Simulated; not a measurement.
**B2Ru (Pmmn): phonon calculation by linear response, by script**

What are the phonon frequencies of B2Ru (Pmmn)? Wanted for B2Ru (Pmmn): a phonon calculation by linear response.

Program: an electronic-structure code through its Python package. Level of theory: DFT LDA, plane waves, PAW. These are calculated values, not measurements.

### Step 1. The system

Symmetry: Pmmn, No. 59, orthorhombic system. The conventional cell has a = 2.865 Å, b = 4.645 Å, c = 4.045 Å, α = 90.00°, β = 90.00°, γ = 90.00°. B (site symmetry m) has 3 B at 1.77 to 1.90 Å and 4 Ru at 2.16 to 2.25 Å as nearest neighbours. Around Ru (site symmetry mm2) lie 8 B at 2.16 to 2.25 Å.

No structure file is read: the coordinates are typed or built in the script.

### Step 2. The script

dfpt.py

```python
"""Zone-centre and zone-boundary phonons of B2Ru by linear response."""

from pathlib import Path
import warnings

import dft as az
import numpy as np

warnings.simplefilter("ignore", az.DeckWarning)

crystal = (
    az.Lattice.of((2.865, 0.0, 0.0), (0.0, 4.645, 0.0), (0.0, 0.0, 4.045))
    .atom("B", (0.0, 0.809, 0.361))
    .atom("B", (0.0, 0.191, 0.361))
    .atom("B", (0.5, 0.309, 0.639))
    .atom("B", (0.5, 0.691, 0.639))
    .atom("Ru", (0.0, 0.0, 0.8492))
    .atom("Ru", (0.5, 0.5, 0.1508))
)

job = (
    crystal.calculation()
    .functional(az.Functional.LDA)
    .accuracy("low")
    .occupations("fermi_dirac")
    .scf(max_iterations=80)
    .kpoints(12, 8, 10)
    .phonons("dfpt", points=[(0, 0, 0), (0, 0, 0.5)])
)
outcome = job.run(threads=1, runs_dir="runs")
ph = outcome.phonons

for q in ph.qpoints:
    print("q =", np.round(q.q_frac, 3), "1/cm:", " ".join(f"{w:.1f}" for w in q.omega_inv_cm))
```

### Step 3. The input behind the calls

The package turns the script's settings into the engine's input:

```yaml
crystal:
  lattice:
    - [2.865, 0.0, 0.0]
    - [0.0, 4.645, 0.0]
    - [0.0, 0.0, 4.045]
  atoms:
    - { symbol: B, position: [0.0, 0.809, 0.361] }
    - { symbol: B, position: [0.0, 0.191, 0.361] }
    - { symbol: B, position: [0.5, 0.309, 0.639] }
    - { symbol: B, position: [0.5, 0.691, 0.639] }
    - { symbol: Ru, position: [0.0, 0.0, 0.8492] }
    - { symbol: Ru, position: [0.5, 0.5, 0.1508] }
accuracy: low
kpoints:
  mp_grid:
    grid: [12, 8, 10]
hamiltonian:
  xc: lda
scf:
  max_iter: 80
  occupations:
    method: fermi_dirac
phonons:
  method: dfpt
  qpoints:
    - [0.0, 0.0, 0.0]
    - [0.0, 0.0, 0.5]
```

### Step 4. Running it

Launch:

```
$ python dfpt.py
```

What it wrote:

```text
q = [0. 0. 0.] 1/cm: -0.0 -0.0 0.0 131.3 187.6 268.5 415.3 426.7 434.7 541.8 563.7 566.7 602.9 625.8 650.9 659.8 735.0 844.6
q = [0.  0.  0.5] 1/cm: 92.2 158.1 172.7 197.9 227.3 260.7 390.7 412.4 438.6 540.8 564.9 571.2 611.8 612.1 617.8 657.8 789.8 832.8
```

Run time: 4.7 min. Hardware: 1 thread of AMD EPYC 9R14 (Zen 4), shared host; peak memory 1.5 GiB.

### Step 5. What the engine kept of the run

The report of the run holds:

```
                                                                  item         value
                                                     SCF cycles in all             9
                                                       k-points solved           210
                                                           plane waves          1051
                                                                 bands            28
                                                     valence electrons            44
                                                      free energy (eV)  -12117.47047
                                                      Fermi level (eV)        17.362
lowest empty less highest filled level on the mesh, by band count (eV)        -1.591
```

### Step 6. The modes

Frequencies in cm⁻¹ (negative: imaginary):

| q | frequencies |
| --- | --- |
| 0.000 0.000 0.000 | 0 0 0 131 188 268 415 427 435 542 564 567 603 626 651 660 735 845 |
| 0.000 0.000 0.500 | 92 158 173 198 227 261 391 412 439 541 565 571 612 612 618 658 790 833 |

### Step 7. Outcome

| quantity | value |
| --- | --- |
| free energy | -12117.4705 eV (-2019.5784 eV/atom) |
| gap on the mesh | none |
| highest frequency | 845 cm⁻¹ |
| imaginary modes at these points | none |

No mode at these points is imaginary. The highest lies at 845 cm⁻¹ (25.3 THz). The mesh shows no gap. Notes:
- The run is spin-unpolarised.
- The cell isn't relaxed first, so the values belong to this volume.
- The structure is taken as given; imaginary modes can come from an unrelaxed or unstable start. Phonons of metals also depend on mesh and smearing.
